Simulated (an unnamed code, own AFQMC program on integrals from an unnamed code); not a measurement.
# TiH2O (singlet): AFQMC on the coupled-cluster ladder at distance Ti1–O2 = 2.044 Å, def2-SVP

Aim: compute TiH2O (singlet) with auxiliary-field quantum Monte Carlo on the same integrals as coupled cluster, and set the energies side by side.

Computed with the unnamed code, Gaussian basis, and an in-house AFQMC program on its integrals; all values are calculated. Level: def2-SVP, frozen cores.

Plan: CCSD(T) on RHF; PBE (unrestricted); CCSDT(Q) on RHF; r2SCAN (unrestricted); PBE0 (unrestricted); B3LYP (unrestricted); wB97M-V (unrestricted); B2PLYP (unrestricted); Phaseless AFQMC, single-determinant trial on RHF; UHF; CCSD(T) on UHF; CCSDT(Q) on UHF; Phaseless AFQMC, single-determinant trial on UHF.

10 further runs of the same task are left out: 10 that didn't finish.

## Step 1: What is computed

The geometry derives from a PBE0/def2-TZVP stationary point (not a proven minimum). One bond is set to the value named and the two fragments are kept rigid.

4 atoms, charge 0, spin multiplicity 1.

Atoms are counted from 1 here; the program's logs count them from 0.

Bond lengths: Ti1–O2 2.044 Å, O2–H3 0.981 Å, O2–H4 0.981 Å. Angles: Ti1–O2–H3 103.2°, Ti1–O2–H4 103.2°, H3–O2–H4 106.9°.

## Step 2: CCSD(T) on RHF

Input file in.yaml:

```yaml
crystal:
  periodic: [false, false, false]
  atoms:
    - {symbol: Ti, position_ang: [0.016738, 0.000000, 0.565894]}
    - {symbol: O, position_ang: [-0.103234, 0.000000, -1.474968]}
    - {symbol: H, position_ang: [0.421905, 0.787859, -1.730774]}
    - {symbol: H, position_ang: [0.421904, -0.787859, -1.730774]}
basis:
  gaussian: {orbitals: def2-SVP}
magnetization: {spin_polarized: false}
correlation: {method: ccsd_t, electrons: outside_noble_gas, hamiltonian_folder: ham}
```

On the command line:

```
> dft run in.yaml --threads 1 --pin off --events-out ev --progress --plain --max-ram 24576MiB --backend cuda --devices 0, --max-vram 18GiB
```

Standard output, cut to the lines that bear on the results:

```text
Functional definition: HF
  name "HF"
  cite "Fock, Z. Phys. 61, 126 (1930) doi:10.1007/BF01340294"
  parent pbe
[...]
582 factors; integrals over basis functions are off by at most 8.5e-4 eV
[...]
mean field -25147.93426187 eV, -924.1695382415 hartree, gradient 2.7e-6 eV, S^2 0.000000; 15 other end points of the search recorded, 0 dependent functions left out; unrestricted orbitals would lower it
[...]
determinant -25147.93426187 eV, -924.1695382415 hartree, with singles and doubles -25155.60994800 eV, -924.4516145040 hartree
determinant -25147.92876351 eV, -924.1693361808 hartree, with singles and doubles -25155.59834237 eV, -924.4511880051 hartree
determinant -25147.65471840 eV, -924.1592652085 hartree, with singles and doubles -25155.46865283 eV, -924.4464220026 hartree
determinant -25147.48097979 eV, -924.1528804324 hartree, with singles and doubles -25155.29453543 eV, -924.4400233059 hartree
determinant -25146.12813714 eV, -924.1031643821 hartree, with singles and doubles -25153.89675539 eV, -924.3886558370 hartree
determinant -25147.93426187 eV, -924.1695382415 hartree, with singles and doubles -25155.69558804 eV, -924.4547617175 hartree
determinant -25147.92876351 eV, -924.1693361808 hartree, with singles and doubles -25155.69615244 eV, -924.4547824591 hartree
determinant -25147.65471840 eV, -924.1592652085 hartree, with singles and doubles -25155.64985343 eV, -924.4530810017 hartree
determinant -25147.48097979 eV, -924.1528804324 hartree, with singles and doubles -25155.47882237 eV, -924.4467957260 hartree
[...]
unrestricted determinant -25149.28158854 eV, -924.2190515834 hartree, S^2 1.0174
10 core orbitals not correlated: weight in the atoms' cores, before any rotation towards them, 0.992 or more for the frozen orbitals, at most 0.007 for the correlated occupied ones
reference -25147.92876351 eV, -924.1693361808 hartree; 6, 6 occupied and 39, 39 virtual orbitals, 582 factors
second order -6.83126265 eV of doubles, -0.00000000 eV of singles
cycle   1  -7.76739068 eV  change   -1.7e-6 eV  update   8.1e-6
[...]
cycle  19  -7.76746644 eV  change    6.5e-7 eV  update   1.2e-6
perturbative correction -0.25770776 eV, -0.0094705854 hartree
Total energy: -25155.95393771 eV, -924.4642558930 hartree
```

Wall time 66 s (1 × NVIDIA H100 80GB HBM3 with 1 thread of AMD EPYC 7R13 (Zen 3), shared host); peak host memory 1.6 GiB.

From the report: correlation -8.0252 eV; T1 0.073; largest double amplitude 0.27.

This run also writes the integrals to the folder ham.

## Step 3: PBE (unrestricted)

Edit in.yaml of step 2 so:

```diff
@@ -9,3 +9,4 @@
   gaussian: {orbitals: def2-SVP}
-magnetization: {spin_polarized: false}
-correlation: {method: ccsd_t, electrons: outside_noble_gas, hamiltonian_folder: ham}
+magnetization: {spin_polarized: true, initial_magnetization: 0}
+hamiltonian: {xc: {name: PBE}}
+output: {orbitals: {seedname: orbitals}}
```

On the command line:

```
> dft run in.yaml --threads 1 --pin off --events-out ev --progress --plain --max-ram 8192MiB --backend cpu
```

Standard output, cut to the lines that bear on the results:

```text
Functional definition: PBE
  name "PBE"
  cite "Perdew, Burke & Ernzerhof, Phys. Rev. Lett. 77, 3865 (1996) doi:10.1103/PhysRevLett.77.3865"
  parent pbe
[...]
639 factors; their error is unknown
[...]
mean field -25178.37152534 eV, -925.2880870429 hartree, gradient 4.8e-6 eV, S^2 1.049707; 19 other end points of the search recorded, 0 dependent functions left out
reference -25178.37156801 eV, -925.2880886110 hartree; 16, 16 occupied and 39, 39 virtual orbitals, 639 factors
Total energy: -25178.37156801 eV, -925.2880886110 hartree
```

It took 97 s on 1 thread of AMD EPYC 7R13 (Zen 3), shared host; peak memory 1.6 GiB.

From the report: ⟨S²⟩ of the determinant 1.050 (pure singlet: 0.00). The determinant is far from a pure spin state, so its energy mixes those of several spin states (harmless only where they are near-degenerate, as at dissociation).

## Step 4: CCSDT(Q) on RHF

Edit in.yaml of step 3 so:

```diff
@@ -9,4 +9,3 @@
   gaussian: {orbitals: def2-SVP}
-magnetization: {spin_polarized: true, initial_magnetization: 0}
-hamiltonian: {xc: {name: PBE}}
-output: {orbitals: {seedname: orbitals}}
+magnetization: {spin_polarized: false}
+correlation: {method: ccsdt_q, electrons: outside_noble_gas}
```

On the command line:

```
> dft run in.yaml --threads 1 --pin off --events-out ev --progress --plain --max-ram 24576MiB --backend cuda --devices 0, --max-vram 18GiB
```

Standard output, cut to the lines that bear on the results:

```text
Functional definition: HF
  name "HF"
  cite "Fock, Z. Phys. 61, 126 (1930) doi:10.1007/BF01340294"
  parent pbe
[...]
1063 factors; integrals over basis functions are off by at most 1.5e-7 eV
[...]
mean field -25147.93431636 eV, -924.1695402443 hartree, gradient 3.9e-6 eV, S^2 0.000000; 15 other end points of the search recorded, 0 dependent functions left out; unrestricted orbitals would lower it
[...]
determinant -25147.93431636 eV, -924.1695402443 hartree, with singles and doubles -25155.61006218 eV, -924.4516187002 hartree
determinant -25147.92882280 eV, -924.1693383595 hartree, with singles and doubles -25155.59846145 eV, -924.4511923814 hartree
determinant -25147.65477543 eV, -924.1592673043 hartree, with singles and doubles -25155.46876015 eV, -924.4464259463 hartree
determinant -25147.48103977 eV, -924.1528826367 hartree, with singles and doubles -25155.29464147 eV, -924.4400272029 hartree
[...]
determinant -25147.65477543 eV, -924.1592673043 hartree, with singles and doubles -25155.64996817 eV, -924.4530852183 hartree
determinant -25147.48103977 eV, -924.1528826367 hartree, with singles and doubles -25155.47894361 eV, -924.4468001815 hartree
unrestricted determinant -25149.28164980 eV, -924.2190538348 hartree, S^2 1.0174
10 core orbitals not correlated: weight in the atoms' cores, before any rotation towards them, 0.992 or more for the frozen orbitals, at most 0.007 for the correlated occupied ones
reference -25147.92882280 eV, -924.1693383595 hartree; 6, 6 occupied and 39, 39 virtual orbitals, 1063 factors
second order -6.83135264 eV of doubles, -0.00000000 eV of singles
cycle   1  -7.15482962 eV  change   -3.2e-1 eV  update   9.7e-2
[...]
cycle 148  -8.11792564 eV  change   -4.0e-8 eV  update   1.1e-7
perturbative correction -0.06360599 eV, -0.0023374769 hartree
WARN: these amplitudes may be one of several solutions (largest doubles amplitude 0.52, level shift 0.00 eV)
Total energy: -25156.11035443 eV, -924.4700041011 hartree
```

It took 54 s on 1 × NVIDIA H100 80GB HBM3 with 1 thread of AMD EPYC 7R13 (Zen 3), shared host; peak host memory 1.6 GiB.

From the report: correlation -8.1815 eV; T1 0.129; largest double amplitude 0.52. The report flags that the cluster equations may have other roots.

## Step 5: r2SCAN (unrestricted)

Edit in.yaml of step 4 so:

```diff
@@ -9,3 +9,3 @@
   gaussian: {orbitals: def2-SVP}
-magnetization: {spin_polarized: false}
-correlation: {method: ccsdt_q, electrons: outside_noble_gas}
+magnetization: {spin_polarized: true, initial_magnetization: 0}
+hamiltonian: {xc: {name: r2SCAN}}
```

On the command line:

```
> dft run in.yaml --threads 1 --pin off --events-out ev --progress --plain --max-ram 8192MiB --backend cpu
```

Standard output, cut to the lines that bear on the results:

```text
Functional definition: r2SCAN
  name "r2SCAN"
  cite "Furness, Kaplan, Ning, Perdew & Sun, J. Phys. Chem. Lett. 11, 8208 (2020) doi:10.1021/acs.jpclett.0c02405"
  cite "Furness, Kaplan, Ning, Perdew & Sun, J. Phys. Chem. Lett. 11, 9248 (2020) doi:10.1021/acs.jpclett.0c03077"
  parent r2scan
[...]
639 factors; their error is unknown
[...]
mean field -25184.74515034 eV, -925.5223134417 hartree, gradient 5.5e-6 eV, S^2 1.172863; 11 other end points of the search recorded, 0 dependent functions left out
reference -25184.74519777 eV, -925.5223151845 hartree; 16, 16 occupied and 39, 39 virtual orbitals, 639 factors
Total energy: -25184.74519777 eV, -925.5223151845 hartree
```

Wall time 2 min (1 thread of AMD EPYC 7R13 (Zen 3), shared host); peak memory 1.6 GiB.

From the report: ⟨S²⟩ of the determinant 1.173 (pure singlet: 0.00). The determinant is far from a pure spin state, so its energy mixes those of several spin states (harmless only where they are near-degenerate, as at dissociation).

## Step 6: PBE0 (unrestricted)

Edit in.yaml of step 5 so:

```diff
@@ -10,2 +10,3 @@
 magnetization: {spin_polarized: true, initial_magnetization: 0}
-hamiltonian: {xc: {name: r2SCAN}}
+hamiltonian: {xc: {name: PBE0}}
+output: {orbitals: {seedname: orbitals}}
```

The command is unchanged.

Standard output, cut to the lines that bear on the results:

```text
Functional definition: PBE0
  name "PBE0"
  cite "Adamo & Barone, J. Chem. Phys. 110, 6158 (1999) doi:10.1063/1.478522"
  cite "Perdew, Burke & Ernzerhof, Phys. Rev. Lett. 77, 3865 (1996) doi:10.1103/PhysRevLett.77.3865"
  parent pbe
[...]
582 factors; integrals over basis functions are off by at most 8.5e-4 eV
[...]
mean field -25179.24673636 eV, -925.3202504548 hartree, gradient 3.3e-6 eV, S^2 1.019639; 8 other end points of the search recorded, 0 dependent functions left out
reference -25179.24676830 eV, -925.3202516284 hartree; 16, 16 occupied and 39, 39 virtual orbitals, 582 factors
Total energy: -25179.24676830 eV, -925.3202516284 hartree
```

It took 43 s on 1 thread of AMD EPYC 7R13 (Zen 3), shared host; peak memory 1.6 GiB.

From the report: ⟨S²⟩ of the determinant 1.020 (pure singlet: 0.00). The determinant is far from a pure spin state, so its energy mixes those of several spin states (harmless only where they are near-degenerate, as at dissociation).

## Step 7: B3LYP (unrestricted)

Edit in.yaml of step 6 so:

```diff
@@ -10,3 +10,2 @@
 magnetization: {spin_polarized: true, initial_magnetization: 0}
-hamiltonian: {xc: {name: PBE0}}
-output: {orbitals: {seedname: orbitals}}
+hamiltonian: {xc: {name: B3LYP}}
```

The command is unchanged.

Standard output, cut to the lines that bear on the results:

```text
Functional definition: B3LYP
  name "B3LYP"
  cite "Stephens, Devlin, Chabalowski & Frisch, J. Phys. Chem. 98, 11623 (1994) doi:10.1021/j100096a001"
  cite "Becke, Phys. Rev. A 38, 3098 (1988) doi:10.1103/PhysRevA.38.3098"
  cite "Lee, Yang & Parr, Phys. Rev. B 37, 785 (1988) doi:10.1103/PhysRevB.37.785"
  cite "Vosko, Wilk & Nusair, Can. J. Phys. 58, 1200 (1980) doi:10.1139/p80-159"
[...]
582 factors; integrals over basis functions are off by at most 8.5e-4 eV
[...]
mean field -25187.56197114 eV, -925.6258296967 hartree, gradient 7.4e-6 eV, S^2 1.011545; 8 other end points of the search recorded, 0 dependent functions left out
reference -25187.56217349 eV, -925.6258371329 hartree; 16, 16 occupied and 39, 39 virtual orbitals, 582 factors
Total energy: -25187.56217349 eV, -925.6258371329 hartree
```

Run time: 49 s. Hardware: 1 thread of AMD EPYC 7R13 (Zen 3), shared host; peak memory 1.6 GiB.

From the report: ⟨S²⟩ of the determinant 1.012 (pure singlet: 0.00). The determinant is far from a pure spin state, so its energy mixes those of several spin states (harmless only where they are near-degenerate, as at dissociation).

## Step 8: wB97M-V (unrestricted)

Edit in.yaml of step 7 so:

```diff
@@ -10,2 +10,3 @@
 magnetization: {spin_polarized: true, initial_magnetization: 0}
-hamiltonian: {xc: {name: B3LYP}}
+hamiltonian: {xc: {name: wB97M-V}}
+output: {orbitals: {seedname: orbitals}}
```

Launched as before.

Standard output, cut to the lines that bear on the results:

```text
Functional definition: wB97M-V
  name "wB97M-V"
  cite "Mardirossian & Head-Gordon, J. Chem. Phys. 144, 214110 (2016) doi:10.1063/1.4952647"
  cite "Becke, J. Chem. Phys. 107, 8554 (1997) doi:10.1063/1.475007"
  cite "Vydrov & Van Voorhis, J. Chem. Phys. 133, 244103 (2010) doi:10.1063/1.3521275"
  # Of w^i u^j: cxij and so on, Table III.
[...]
  gx(w, u) = 1 - cx + cx01*u + cx10*w
  gss(w, u) = css00 + css04*u^4 + css10*w + css20*w^2 + css43*w^4*u^3
  gos(w, u) = cos00 + cos10*w + (cos20 + cos21*u)*w^2 + (cos60 + cos61*u)*w^6
[...]
      + integral(e_c_pw_mod_opposite_spin*gos(b97_w_opposite, b97_u_opposite)) + vv10(b, c)
582 factors; integrals over basis functions are off by at most 8.5e-4 eV
128 factors; integrals over basis functions are off by at most 2.7e-4 eV
[...]
mean field -25184.75528523 eV, -925.5226858918 hartree, gradient 3.9e-6 eV, S^2 1.001404; 9 other end points of the search recorded, 0 dependent functions left out
reference -25184.75533245 eV, -925.5226876274 hartree; 16, 16 occupied and 39, 39 virtual orbitals, 582 factors
Total energy: -25184.75533245 eV, -925.5226876274 hartree
```

Run time: 4.4 min. Hardware: 1 thread of AMD EPYC 7R13 (Zen 3), shared host; peak memory 1.6 GiB.

From the report: ⟨S²⟩ of the determinant 1.001 (pure singlet: 0.00). The determinant is far from a pure spin state, so its energy mixes those of several spin states (harmless only where they are near-degenerate, as at dissociation).

## Step 9: B2PLYP (unrestricted)

Edit in.yaml of step 8 so:

```diff
@@ -10,3 +10,3 @@
 magnetization: {spin_polarized: true, initial_magnetization: 0}
-hamiltonian: {xc: {name: wB97M-V}}
-output: {orbitals: {seedname: orbitals}}
+hamiltonian: {xc: {name: B2PLYP}}
+correlation: {electrons: outside_noble_gas}
```

Launched as before.

Standard output, cut to the lines that bear on the results:

```text
Functional definition: B2PLYP
  name "B2PLYP"
  cite "Grimme, J. Chem. Phys. 124, 034108 (2006) doi:10.1063/1.2148954"
  cite "Becke, Phys. Rev. A 38, 3098 (1988) doi:10.1103/PhysRevA.38.3098"
  cite "Lee, Yang & Parr, Phys. Rev. B 37, 785 (1988) doi:10.1103/PhysRevB.37.785"
[...]
582 factors; integrals over basis functions are off by at most 8.5e-4 eV
[...]
mean field -25176.00622569 eV, -925.2011638843 hartree, gradient 1.3e-6 eV, S^2 1.004020; 9 other end points of the search recorded, 0 dependent functions left out
10 core orbitals not correlated: weight in the atoms' cores, before any rotation towards them, 0.997 or more for the frozen orbitals, at most 0.005 for the correlated occupied ones
reference -25176.00635098 eV, -925.2011684886 hartree; 6, 6 occupied and 39, 39 virtual orbitals, 582 factors
second order -8.29105238 eV of doubles, -0.00000000 eV of singles
Total energy: -25178.24493513 eV, -925.2834349385 hartree
```

Wall time 52 s (1 thread of AMD EPYC 7R13 (Zen 3), shared host); peak memory 1.6 GiB.

From the report: ⟨S²⟩ of the determinant 1.004 (pure singlet: 0.00). The determinant is far from a pure spin state, so its energy mixes those of several spin states (harmless only where they are near-degenerate, as at dissociation).

## Step 10: Phaseless AFQMC, single-determinant trial on RHF

It reads the integrals that the CCSD(T) run on this determinant wrote.

On the command line:

```
> afqmc ham --method phaseless --trial hf --walkers 4000 --populations 20 --least-time 40 --time-step 0.005 --steps-per-block 20 --equilibration-blocks 160 --max-blocks 4000 --target-error 0.0010500000000000002 --factor-cut 1e-05 --seed 5326 --taylor-order 6
```

Standard output:

```text
orbitals 45  electrons 6 6  factors 387 of 582
reference energy -924.16933618 Eh
energy of the start -924.169336 Eh
 block  time / (1/Eh)  mean weight  energy / Eh
     1     0.100  1.0015  -924.249746
     2     0.200  1.0023  -924.301510
     3     0.300  1.0019  -924.337411
     4     0.400  1.0022  -924.361984
     5     0.500  1.0016  -924.382324
     6     0.600  1.0012  -924.388055
     7     0.700  1.0006  -924.396441
     8     0.800  1.0012  -924.404177
     9     0.900  1.0004  -924.409912
    10     1.000  1.0004  -924.413920
    12     1.200  1.0002  -924.424615
    23     2.300  0.9998  -924.441087
    34     3.400  1.0002  -924.439366
    45     4.500  1.0001  -924.453287
    56     5.600  1.0002  -924.457699
    67     6.700  0.9996  -924.455132
    78     7.800  1.0000  -924.463308
    89     8.900  1.0001  -924.466243
   100    10.000  0.9998  -924.462387
   111    11.100  1.0002  -924.463227
   122    12.200  0.9998  -924.459530
   133    13.300  1.0000  -924.460205
   144    14.400  0.9997  -924.460537
   155    15.500  1.0003  -924.469779
   166    16.600  0.9998  -924.465249
   177    17.700  1.0000  -924.463745
   188    18.800  1.0000  -924.467239
   199    19.900  1.0001  -924.466385
   210    21.000  1.0004  -924.467280
   221    22.100  0.9997  -924.466596
   232    23.200  1.0003  -924.465537
   243    24.300  1.0003  -924.477910
   254    25.400  0.9999  -924.466566
   265    26.500  0.9998  -924.473609
   276    27.600  0.9997  -924.478531
   287    28.700  1.0000  -924.476711
   298    29.800  0.9999  -924.471411
   309    30.900  1.0002  -924.474072
   320    32.000  1.0000  -924.473153
   331    33.100  0.9997  -924.480570
   342    34.200  1.0000  -924.474290
   353    35.300  0.9997  -924.472149
   364    36.400  1.0003  -924.474309
   375    37.500  1.0003  -924.478105
   386    38.600  0.9999  -924.470399
   397    39.700  0.9995  -924.471456
   408    40.800  1.0000  -924.469166
   419    41.900  0.9998  -924.477952
   430    43.000  0.9998  -924.464354
error from the spread of 20 populations
energy -924.471489 +/- 0.000966 Eh
```

Hardware: 1 × NVIDIA H100 80GB HBM3 with 1 thread of AMD EPYC 7R13 (Zen 3), shared host.

Energy -25156.1508 ± 0.0263 eV. Caveats: constraint bias not in the error.

## Step 11: UHF

Edit in.yaml of step 9 so:

```diff
@@ -10,3 +10,3 @@
 magnetization: {spin_polarized: true, initial_magnetization: 0}
-hamiltonian: {xc: {name: B2PLYP}}
-correlation: {electrons: outside_noble_gas}
+hamiltonian: {xc: hf}
+output: {orbitals: {seedname: orbitals}}
```

On the command line:

```
> dft run in.yaml --threads 1 --pin off --events-out ev --progress --plain --max-ram 24576MiB --backend cuda --devices 0, --max-vram 18GiB
```

Standard output, cut to the lines that bear on the results:

```text
Functional definition: HF
  name "HF"
  cite "Fock, Z. Phys. 61, 126 (1930) doi:10.1007/BF01340294"
  parent pbe
[...]
582 factors; integrals over basis functions are off by at most 8.5e-4 eV
[...]
mean field -25149.28158854 eV, -924.2190515834 hartree, gradient 3.6e-6 eV, S^2 1.017416; 12 other end points of the search recorded, 0 dependent functions left out
reference -25149.28158854 eV, -924.2190515834 hartree; 16, 16 occupied and 39, 39 virtual orbitals, 582 factors
Total energy: -25149.28158854 eV, -924.2190515834 hartree
```

Run time: 3.5 s. Hardware: 1 × NVIDIA H100 80GB HBM3 with 1 thread of AMD EPYC 7R13 (Zen 3), shared host; peak host memory 1.6 GiB.

From the report: ⟨S²⟩ of the determinant 1.017 (pure singlet: 0.00). The determinant is far from a pure spin state, so its energy mixes those of several spin states (harmless only where they are near-degenerate, as at dissociation).

(Continued in part 2 of 2.)
